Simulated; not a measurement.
# NiPS3 (C2/m): further runs on one cell, part 2 of 2

Aim: for NiPS3 (C2/m) in the cell below, make these runs: field gradients and densities at the nuclei; the cell as listed in the source, atoms relaxed.

DFT PBE, scalar-relativistic, plane waves, PAW. The steps go on from the part before. The runs add the D3(BJ) dispersion term to the functional named.

## (3) The cell as listed in the source

The input, input.yaml:

```yaml
crystal:
  lattice:
    - [2.909775, -5.042021, 0.0]
    - [2.909775, 5.042021, 0.0]
    - [-1.926332, 0.0, 6.62143]
  atoms:
    - { symbol: Ni, position: [0.332930196, 0.667069804, 0.0], spin: 1.22 }
    - { symbol: Ni, position: [0.6670698025, 0.3329301975, 0.0], spin: -1.22 }
    - { symbol: P, position: [0.059482239, 0.0594822377, 0.1764974893] }
    - { symbol: P, position: [0.9405177623, 0.940517761, 0.8235025107] }
    - { symbol: S, position: [0.0813768428, 0.4292451026, 0.2440543376] }
    - { symbol: S, position: [0.5707548974, 0.9186231572, 0.7559456624] }
    - { symbol: S, position: [0.2665917919, 0.2665917502, 0.7562775242] }
    - { symbol: S, position: [0.7334082498, 0.7334082081, 0.2437224758] }
    - { symbol: S, position: [0.4292451513, 0.0813769329, 0.2440543458] }
    - { symbol: S, position: [0.9186230671, 0.5707548487, 0.7559456542] }
basis:
  ecutwfc: 420
  ecutrho_ratio: 4
kpoints:
  mp_grid: { grid: [8, 8, 6] }
hamiltonian:
  xc: pbe
  dispersion: d3bj
scf:
  occupations: { method: gaussian, width: 0.05 }
output:
  forces: true
  stress: true
  eigenvalues: true
  populations: true
  efg:
    contact_densities: true
    quadrupole_moments_barn: { Ni: 0.162, S: -0.0694 }
magnetization:
  spin_polarized: true
relax:
  f_tol: 0.01
  max_steps: 40
```

The run is started by

```
$ dft run input.yaml --threads 4 --pin off --max-ram 10240MiB --backend cpu --events-out ev --progress --plain --runs-dir out
```

Standard output:

```text
Warning: output.stress: scf.convergence.dr2_threshold = 1e-7 eV (the SCF's general default) is looser than the 1e-9 eV advised for a printed stress (1e-10 eV for each atom of the cell: 10). What an SCF threshold leaves in a stress goes as its square root, and in the free energy as the threshold itself, and one threshold admits the most on a small cell: of the crystals measured, under no hybrid functional and no lock of the moments, on runs that ended without the residual-converged pass, on stresses that held no estimate of that error, the worst erred by over 100 MPa in a component at 1e-7 eV an atom and by under 5 at 1e-10. Every solve of this run answers to scf.convergence.dr2_threshold, and the tensor of one is reported: a single SCF on the reported geometry and on this run's grids (its basis.xc_grid and basis.ecutrho_ratio typed), with scf.convergence.dr2_threshold at 1e-9 eV or tighter, prints it and tightens no other solve. Else set scf.convergence.dr2_threshold to 1e-9 eV or tighter. The threshold is an SCF's pass mark: one that does not reach it within its budget of iterations ends unconverged, or closes short of it on a stop that the run arms, and scf.convergence.dr2_threshold's page says what that costs each kind of run
Warning: RAYON_NUM_THREADS=4 ignored (pool sized by the plan → 4); use --threads N
Engine: dft, aarch64-unknown-linux-gnu
Pseudopotentials: kind: paw
Pseudopotential: Ni, paw, valence charge 18, recommended cutoff 420 eV (normal), Ni.paw
Pseudopotential: P, paw, valence charge 5, recommended cutoff 420 eV (normal), P.paw
Pseudopotential: S, paw, valence charge 6, recommended cutoff 420 eV (normal), S.paw
Functional definition: PBE
  parameter kappa = 0.804
  parameter beta = 0.06672455060314922
  exchange = pbe_x(kappa = kappa, mu = beta*pi^2/3)
  correlation = pbe_c(beta = beta)
Crystal: 10 atoms, lattice volume = 194.288 Å³
Basis set: ecut = 420 eV, 3777 PW (Γ), exchange–correlation on 80×80×96 points (8 copies of the dense FFT grid, shifted against one another)
Bands: 53, of which v1, the nominal top of the filled ones, is band 41 counted from 1 (40 counted from 0)
Symmetry: 2 space group operations
Space group: C2 (ITA 5), of the structure as read, at distance tolerance 5.8e-5 Å
Magnetic group: BNS 12.61 (UNI 68), of the structure as read, at distance tolerance 5.8e-5 Å
k-points: 114 of 384 (time reversal used)
Non-local potential: Ni, projectors of the file, l = 0: 3, l = 1: 2, l = 2: 3, l = 3: 1
Non-local potential: P, projectors of the file, l = 0: 2, l = 1: 2, l = 2: 2
Non-local potential: S, projectors of the file, l = 0: 2, l = 1: 2, l = 2: 2
PAW form: soft (Blöchl's): semilocal exchange-correlation on the pseudo side does not see the compensation charge
PAW one-centre angular grid: Ni, 590 points (default); XC on 64 Gauss nodes
PAW one-centre angular grid: P, 110 points (default); XC on 64 Gauss nodes
PAW one-centre angular grid: S, 110 points (default); XC on 64 Gauss nodes
Initial density: superposition of atomic densities (chi_scale 0.1, normalization cell, long waves kept (reshape's long-wave potential 0.13 eV rms))
Starting moments: Σ|m| = 2.44 μB on 2 of 10 sites
Starting magnetic order: antiferromagnet; an inversion exchanges its spin sublattices: spin-degenerate at every k-point
Initial wavefunctions: pseudopotential atomic-orbital guess
Functional: x = pbe(κ = 0.804, μ = 0.2195149727645171), c = pbe(β = 0.06672455060314922)
SCF iter   1: F=—  HF=-18606.509965 eV  |F-HF|=—  |Δ(HF+E_count)|=         —  Δρ=4.63e-2 (↑4.63e-2 ↓4.63e-2)  dr2=1.78e1  dr2_m=2.95e-1  M=-0.000 μB ∫|m|=2.754 μB  β_m=0.30  ethr=3.10e-3  ⟨swp⟩=7.4  Hψ=53199  notcnv=0  defer=291
Mixer restart at iter 1: flushing history
preconditioner: auto → Resta (q_TF=auto, 2.363 Å⁻¹)  ε∞=7.0  [insulator: Δε(μ)=0.295 eV  Ē_g=8.814 eV  σ=0.050 eV  W_gap=1.00  n_scr=42 (ndim 8)  ℏωp=21.6 eV  f_vac=0.021  D(μ)=0.00/eV (n_scr^D=0)  ε∞_Penn≈7.0]
spin=Collinear: Resta preconditioning applied to the charge; magnetization (m = ρ↑ − ρ↓) channel mixes plain (no charge-response kernel on spin).
SCF iter   2: F=—  HF=-18608.315650 eV  |F-HF|=—  |Δ(HF+E_count)|=    1.81e0  Δρ=2.22e-2 (↑2.22e-2 ↓2.22e-2)  dr2=2.93e0  dr2_m=2.90e-1  M=0.000 μB ∫|m|=3.016 μB  β_m=0.35  ethr=3.10e-3  ⟨swp⟩=3.1  Hψ=26063  notcnv=0  defer=1076
SCF iter   3: F=—  HF=-18608.299982 eV  |F-HF|=—  |Δ(HF+E_count)|=   1.57e-2  Δρ=1.49e-2 (↑1.49e-2 ↓1.49e-2)  dr2=2.07e0  dr2_m=6.46e-2  M=0.000 μB ∫|m|=2.992 μB  β_m=0.42  ethr=3.10e-3  ⟨swp⟩=2.4  Hψ=16969  notcnv=0  defer=1115
SCF iter   4: F=—  HF=-18608.454183 eV  |F-HF|=—  |Δ(HF+E_count)|=   1.54e-1  Δρ=4.09e-3 (↑4.09e-3 ↓4.08e-3)  dr2=8.04e-2  dr2_m=4.91e-4  M=0.000 μB ∫|m|=3.129 μB  β_m=0.68  ethr=2.53e-3  ⟨swp⟩=3.0  Hψ=19204  notcnv=0  defer=1154
SCF iter   5: F=—  HF=-18608.474857 eV  |F-HF|=—  |Δ(HF+E_count)|=         —  Δρ=2.29e-3 (↑2.29e-3 ↓2.20e-3)  dr2=1.46e-2  dr2_m=5.08e-3  M=0.000 μB ∫|m|=3.189 μB  β_m=0.68  ethr=9.81e-5  ⟨swp⟩=4.0  Hψ=29911  notcnv=0  defer=1088
Mixer restart at iter 5: flushing history
SCF iter   6: F=—  HF=-18608.483338 eV  |F-HF|=—  |Δ(HF+E_count)|=   8.48e-3  Δρ=1.13e-3 (↑9.99e-4 ↓1.13e-3)  dr2=4.79e-3  dr2_m=7.18e-4  M=0.000 μB ∫|m|=3.193 μB  β_m=0.72  ethr=1.78e-5  ⟨swp⟩=2.0  Hψ=20179  notcnv=0  defer=1088
SCF iter   7: F=—  HF=-18608.485434 eV  |F-HF|=—  |Δ(HF+E_count)|=   2.10e-3  Δρ=2.40e-3 (↑2.40e-3 ↓2.12e-3)  dr2=2.19e-2  dr2_m=2.12e-3  M=0.000 μB ∫|m|=3.224 μB  β_m=0.31  ethr=5.84e-6  ⟨swp⟩=2.1  Hψ=22946  notcnv=0  defer=1088  recentre
SCF iter   8: F=—  HF=-18608.483354 eV  |F-HF|=—  |Δ(HF+E_count)|=   2.08e-3  Δρ=4.75e-4 (↑4.24e-4 ↓4.75e-4)  dr2=7.51e-4  dr2_m=2.07e-4  M=0.000 μB ∫|m|=3.208 μB  β_m=0.65  ethr=5.84e-6  ⟨swp⟩=2.0  Hψ=23044  notcnv=0  defer=1088
SCF iter   9: F=—  HF=-18608.483873 eV  |F-HF|=—  |Δ(HF+E_count)|=   5.19e-4  Δρ=1.95e-4 (↑9.24e-5 ↓1.95e-4)  dr2=1.54e-4  dr2_m=6.60e-6  M=0.000 μB ∫|m|=3.214 μB  β_m=0.68  ethr=9.16e-7  ⟨swp⟩=2.1  Hψ=20408  notcnv=0  defer=1082
SCF iter  10: F=—  HF=-18608.483901 eV  |F-HF|=—  |Δ(HF+E_count)|=   2.80e-5  Δρ=1.53e-4 (↑1.53e-4 ↓1.01e-4)  dr2=1.07e-4  dr2_m=1.69e-6  M=0.000 μB ∫|m|=3.214 μB  β_m=0.61  ethr=1.88e-7  ⟨swp⟩=2.0  Hψ=18406  notcnv=0  defer=1082
SCF iter  11: F=—  HF=-18608.483915 eV  |F-HF|=—  |Δ(HF+E_count)|=   1.35e-5  Δρ=3.44e-5 (↑2.13e-5 ↓3.44e-5)  dr2=8.00e-6  dr2_m=1.82e-7  M=0.000 μB ∫|m|=3.215 μB  β_m=0.67  ethr=1.30e-7  ⟨swp⟩=2.0  Hψ=16480  notcnv=0  defer=1082
SCF iter  12: F=—  HF=-18608.483921 eV  |F-HF|=—  |Δ(HF+E_count)|=   6.51e-6  Δρ=2.69e-5 (↑1.51e-5 ↓2.69e-5)  dr2=3.06e-6  dr2_m=8.57e-8  M=0.000 μB ∫|m|=3.215 μB  β_m=0.83  ethr=9.75e-9  ⟨swp⟩=2.7  Hψ=23523  notcnv=0  defer=1082
SCF iter  13: F=-18608.483922 eV  HF=-18608.483922 eV  |F-HF|=1.63e-8  |Δ(HF+E_count)|=   8.21e-7  Δρ=4.90e-6 (↑4.90e-6 ↓3.82e-6)  dr2=1.43e-7  dr2_m=2.89e-9  M=0.000 μB ∫|m|=3.215 μB  ethr=3.05e-9  ⟨swp⟩=14.0  Hψ=57950  notcnv=0
SCF 1 converged in 13 iterations: F = -18608.483922 eV  dr2 = 1.43e-7
relax step   1: F+E_penalty+E_count = -18608.48392225 eV  Δ(F+E_penalty+E_count) = +0.000e0 eV  max|allowed force component| = 1.031e0 eV/Å  Δτ_max = 0.0000 Å  (13 SCF iters, dr2 threshold 2.50e-6 eV, accepted)
[... 15 lines left out ...]
relax step   2: F+E_penalty+E_count = -18608.78452215 eV  Δ(F+E_penalty+E_count) = -3.006e-1 eV  max|allowed force component| = 4.312e-1 eV/Å  Δτ_max = 0.0937 Å  (8 SCF iters, dr2 threshold 6.64e-5 eV, accepted)
[... 10 lines left out ...]
relax step   3: F+E_penalty+E_count = -18608.79646125 eV  Δ(F+E_penalty+E_count) = -1.194e-2 eV  max|allowed force component| = 4.748e-2 eV/Å  Δτ_max = 0.0189 Å  (7 SCF iters, dr2 threshold 1.16e-5 eV, accepted)
[... 10 lines left out ...]
relax step   4: F+E_penalty+E_count = -18608.79693029 eV  Δ(F+E_penalty+E_count) = -4.690e-4 eV  max|allowed force component| = 1.003e-2 eV/Å  Δτ_max = 0.0037 Å  (7 SCF iters, dr2 threshold 1.41e-7 eV, accepted)
[... 9 lines left out ...]
relax step   5: F+E_penalty+E_count = -18608.79696446 eV  Δ(F+E_penalty+E_count) = -3.417e-5 eV  max|allowed force component| = 6.378e-4 eV/Å  Δτ_max = 0.0011 Å  (6 SCF iters, accepted)
SCF converged after 6 iterations
Magnetization: 0.0000 μB (41.0000 up, 41.0000 down)
Absolute magnetization: 3.0960 μB (∫|ρ↑−ρ↓|, with the PAW one-centre terms)
Spin contamination: 1.6192 ħ² per cell (⟨S²⟩ above its minimum at these occupations)
Per-site moments (μB) at R_I (Å): [(1.1405851923317933, 1.0019902470651518), (-1.1405956806894104, 1.001990758658995), (-9.908568599913157e-9, 0.8466096651334789), (-9.908568671569974e-9, 0.8466096651334791), (-0.0008163945266635139, 0.8466096651334789), (-0.0008163945266635676, 0.8466096651334791), (9.261524224219272e-7, 0.8472609232546839), (9.261524223440825e-7, 0.8472609232546839), (0.0008182833840447176, 0.8466096658157806), (0.00081828338404464, 0.8466096658157807)]
Free energy (F): -18608.796964 eV
Harris-Foulkes:  -18608.796964 eV  (|F-HF|=2.31e-8)
Internal energy: -18608.796964 eV  (E = F + TS)
E sigma→0 (E₀):  -18608.796964 eV
Fermi energy:    6.975474 eV
--- Per-component energies (eV) ---
  E_band       = -986.739378
  E_kinetic    = 1345.399778
  E_local      = -13762.794596  (includes V_loc(G=0)·N_el)
  E_nonlocal   = 1519.626341
  E_hartree    = 5939.840864
  E_xc         = -873.241122
  E_vxc        = -862.127065  (∫ρ·V_xc dr)
  E_paw        = -8006.525644  (= ΣΔE_a)
  E_vpaw       = -1106.547960  (= ΣTr[D̂ρ^β])
  E_aug_tail   = 0.001078  (compensation charges beyond the density's cutoff)
  E_ewald      = -4767.942366
  E_disp       = -3.161297  (pairwise vdW)
  E_smearing   = -0.000000  (= −TS)
  E_closure    = 0.000000  (closes the sum)
  Σ components = -18608.796964   (vs F -18608.796964, Δ=0.00e0)
--- Forces (eV/Å), atoms counted from 1 ---
  atom   1  Ni     0.00000000     0.00001735    -0.00000000
  atom   2  Ni    -0.00000000    -0.00001751     0.00000000
  atom   3  P      0.00063780    -0.00000011    -0.00036089
  atom   4  P     -0.00063780    -0.00000011     0.00036089
  atom   5  S      0.00031978    -0.00000762     0.00005495
  atom   6  S     -0.00031978    -0.00000762    -0.00005495
  atom   7  S      0.00046128    -0.00000621    -0.00031753
  atom   8  S     -0.00046128    -0.00000621     0.00031753
  atom   9  S      0.00033128     0.00001394     0.00005513
  atom  10  S     -0.00033128     0.00001394    -0.00005513
  max |Σ_I F_I| component: 1.68e-7 eV/Å
--- Stress (GPa, compression-positive) ---
       -2.109192      -0.000000      -0.006893
       -0.000000      -2.149360      -0.000000
       -0.006905      -0.000000      -1.613845
  P = ⅓ Tr σ = -1.9575 GPa (-19.575 kbar)
--- PAW observables at the nuclei: V_zz in 10²¹ V/m², potentials from the cell's mean, atoms counted from 1 ---
  atom   1  Ni V_zz =    +0.541135   η = 0.2010   by run symmetry: allowed   C_q = +2.1197 MHz
            electrostatic potential = -3564.977191 V   contact ρ = 130392.169524 e/Å³   contact ρ_s (e/Å³): all electrons -1.452977, valence +1.868534
  atom   2  Ni V_zz =    +0.541122   η = 0.2010   by run symmetry: allowed   C_q = +2.1197 MHz
            electrostatic potential = -3564.976299 V   contact ρ = 130392.170095 e/Å³   contact ρ_s (e/Å³): all electrons +1.453000, valence -1.868539
  atom   3  P  V_zz =    -1.953753   η = 0.0444   by run symmetry: allowed
            electrostatic potential = -1490.669486 V   contact ρ = 16017.962481 e/Å³   contact ρ_s (e/Å³): all electrons -0.000000, valence -0.000000
  atom   4  P  V_zz =    -1.953753   η = 0.0444   by run symmetry: allowed
            electrostatic potential = -1490.669486 V   contact ρ = 16017.962481 e/Å³   contact ρ_s (e/Å³): all electrons -0.000000, valence -0.000000
  atom   5  S  V_zz =   +17.087521   η = 0.1662   by run symmetry: allowed   C_q = -28.6743 MHz
            electrostatic potential = -1631.986379 V   contact ρ = 19771.999256 e/Å³   contact ρ_s (e/Å³): all electrons -0.012098, valence -0.012209
  atom   6  S  V_zz =   +17.087521   η = 0.1662   by run symmetry: allowed   C_q = -28.6743 MHz
            electrostatic potential = -1631.986379 V   contact ρ = 19771.999256 e/Å³   contact ρ_s (e/Å³): all electrons -0.012098, valence -0.012209
  atom   7  S  V_zz =   +17.022126   η = 0.1507   by run symmetry: allowed   C_q = -28.5646 MHz
            electrostatic potential = -1631.972818 V   contact ρ = 19771.912727 e/Å³   contact ρ_s (e/Å³): all electrons -0.000004, valence -0.000003
  atom   8  S  V_zz =   +17.022126   η = 0.1507   by run symmetry: allowed   C_q = -28.5646 MHz
            electrostatic potential = -1631.972818 V   contact ρ = 19771.912727 e/Å³   contact ρ_s (e/Å³): all electrons -0.000004, valence -0.000003
  atom   9  S  V_zz =   +17.087521   η = 0.1662   by run symmetry: allowed   C_q = -28.6743 MHz
            electrostatic potential = -1631.986378 V   contact ρ = 19771.999255 e/Å³   contact ρ_s (e/Å³): all electrons +0.012091, valence +0.012203
  atom  10  S  V_zz =   +17.087521   η = 0.1662   by run symmetry: allowed   C_q = -28.6743 MHz
            electrostatic potential = -1631.986378 V   contact ρ = 19771.999255 e/Å³   contact ρ_s (e/Å³): all electrons +0.012091, valence +0.012203
--- Band table (eV; the first three rows and the last of 228) ---
  k-point 0 ↑: bands = ["-97.3045", "-95.8627", "-57.7437", "-57.6630", "-57.6614", "-56.2947", "-56.2805", "-56.2804", "-9.8084", "-8.3543", "-6.4367", "-6.4303", "-6.2076", "-6.2035", "-4.0777", "-1.9869", "-0.2786", "0.3414", "0.3935", "0.6939", "0.7725", "1.7157", "3.0289", "3.0559", "3.0801", "3.5208", "3.8694", "3.8717", "4.2734", "4.2944", "4.6018", "4.7212", "4.7225", "5.0286", "5.2144", "5.2191", "5.5736", "5.7263", "5.7414", "6.3518", "6.4155", "7.5689", "7.6088", "8.8605", "9.3656", "9.9962", "10.1016", "10.4377", "11.2669", "11.6999", "11.7912", "12.0196", "12.7012"]
[... 3 lines left out ...]
--- Relaxed structure (5 steps of the walk, 5 accepted, 0 SCFs on fresh bases) ---
  F+E_penalty+E_count = -18608.79696446 eV   max|allowed force component| = 6.378e-4 eV/Å
  atoms:
    - { symbol: Ni, position: [0.3331779365014405, 0.6668220634985595, -1.1638001635028212e-33] }
    - { symbol: Ni, position: [0.6668220664348444, 0.33317793356515557, 1.280143341833663e-33] }
    - { symbol: P, position: [0.05505925276758242, 0.055059257396671876, 0.16459478364576396] }
    - { symbol: P, position: [0.9449407426033279, 0.9449407472324175, 0.8354052163542359] }
    - { symbol: S, position: [0.07576999517233833, 0.4210256573882051, 0.2278096079129693] }
    - { symbol: S, position: [0.5789743426117946, 0.9242300048276615, 0.7721903920870307] }
    - { symbol: S, position: [0.2694514616068462, 0.26945163214255624, 0.7720137377118758] }
    - { symbol: S, position: [0.7305483678574438, 0.7305485383931538, 0.2279862622881242] }
    - { symbol: S, position: [0.42102547168278087, 0.07576963713839945, 0.2278096044365744] }
    - { symbol: S, position: [0.9242303628616005, 0.5789745283172192, 0.7721903955634257] }
--- Löwdin populations: 10 sites ---
  site symbol       q [e]    m [muB]
     0     Ni     17.2603     1.0813
     1     Ni     17.2603    -1.0813
     2      P      4.2853    -0.0000
     3      P      4.2853    -0.0000
     4      S      6.3039    -0.0012
     5      S      6.3039    -0.0012
     6      S      6.3149     0.0000
     7      S      6.3149     0.0000
     8      S      6.3039     0.0012
     9      S      6.3039     0.0012
  spilling = 0.012969 (of n_electrons = 82.000000)
```

Wall time 7.2 min (4 threads of Arm Neoverse V1, shared host); peak memory 1.8 GiB.

How the relaxation went:

```tsv
step	energy from step 1 (meV/atom)	largest force component (eV/Å)
1	0.0	1.031
2	-30.1	0.431
3	-31.3	0.047
4	-31.3	0.010
5	-31.3	0.001
```

Step 1 is the start.

This gives: volume 19.429 Å³/atom, pressure -1.96 GPa, gap on the mesh 0.67 eV, moments in the atoms' spheres Ni 1.14, -1.14 μB.

```tsv
site	Vzz (10²¹ V/m²)	η	isotope	CQ (MHz)
Ni1	0.541	0.20	61Ni	2.12
Ni2	0.541	0.20	61Ni	2.12
P3	-1.954	0.04	-	-
P4	-1.954	0.04	-	-
S5	17.088	0.17	33S	-28.67
S6	17.088	0.17	33S	-28.67
S7	17.022	0.15	33S	-28.56
S8	17.022	0.15	33S	-28.56
S9	17.088	0.17	33S	-28.67
S10	17.088	0.17	33S	-28.67
```

## (4) Results

What follows sums up all 2 parts.

| quantity | value |
| --- | --- |
| largest field gradient | 16.74 × 10²¹ V/m² at S5 |
| largest field gradient (listed cell) | 17.09 × 10²¹ V/m² at S5 |
| pressure at the listed cell | -2.0 GPa |

At the listed cell this level shows -2.0 GPa: it wants a smaller volume, 17.70 against 19.43 Å³/atom.
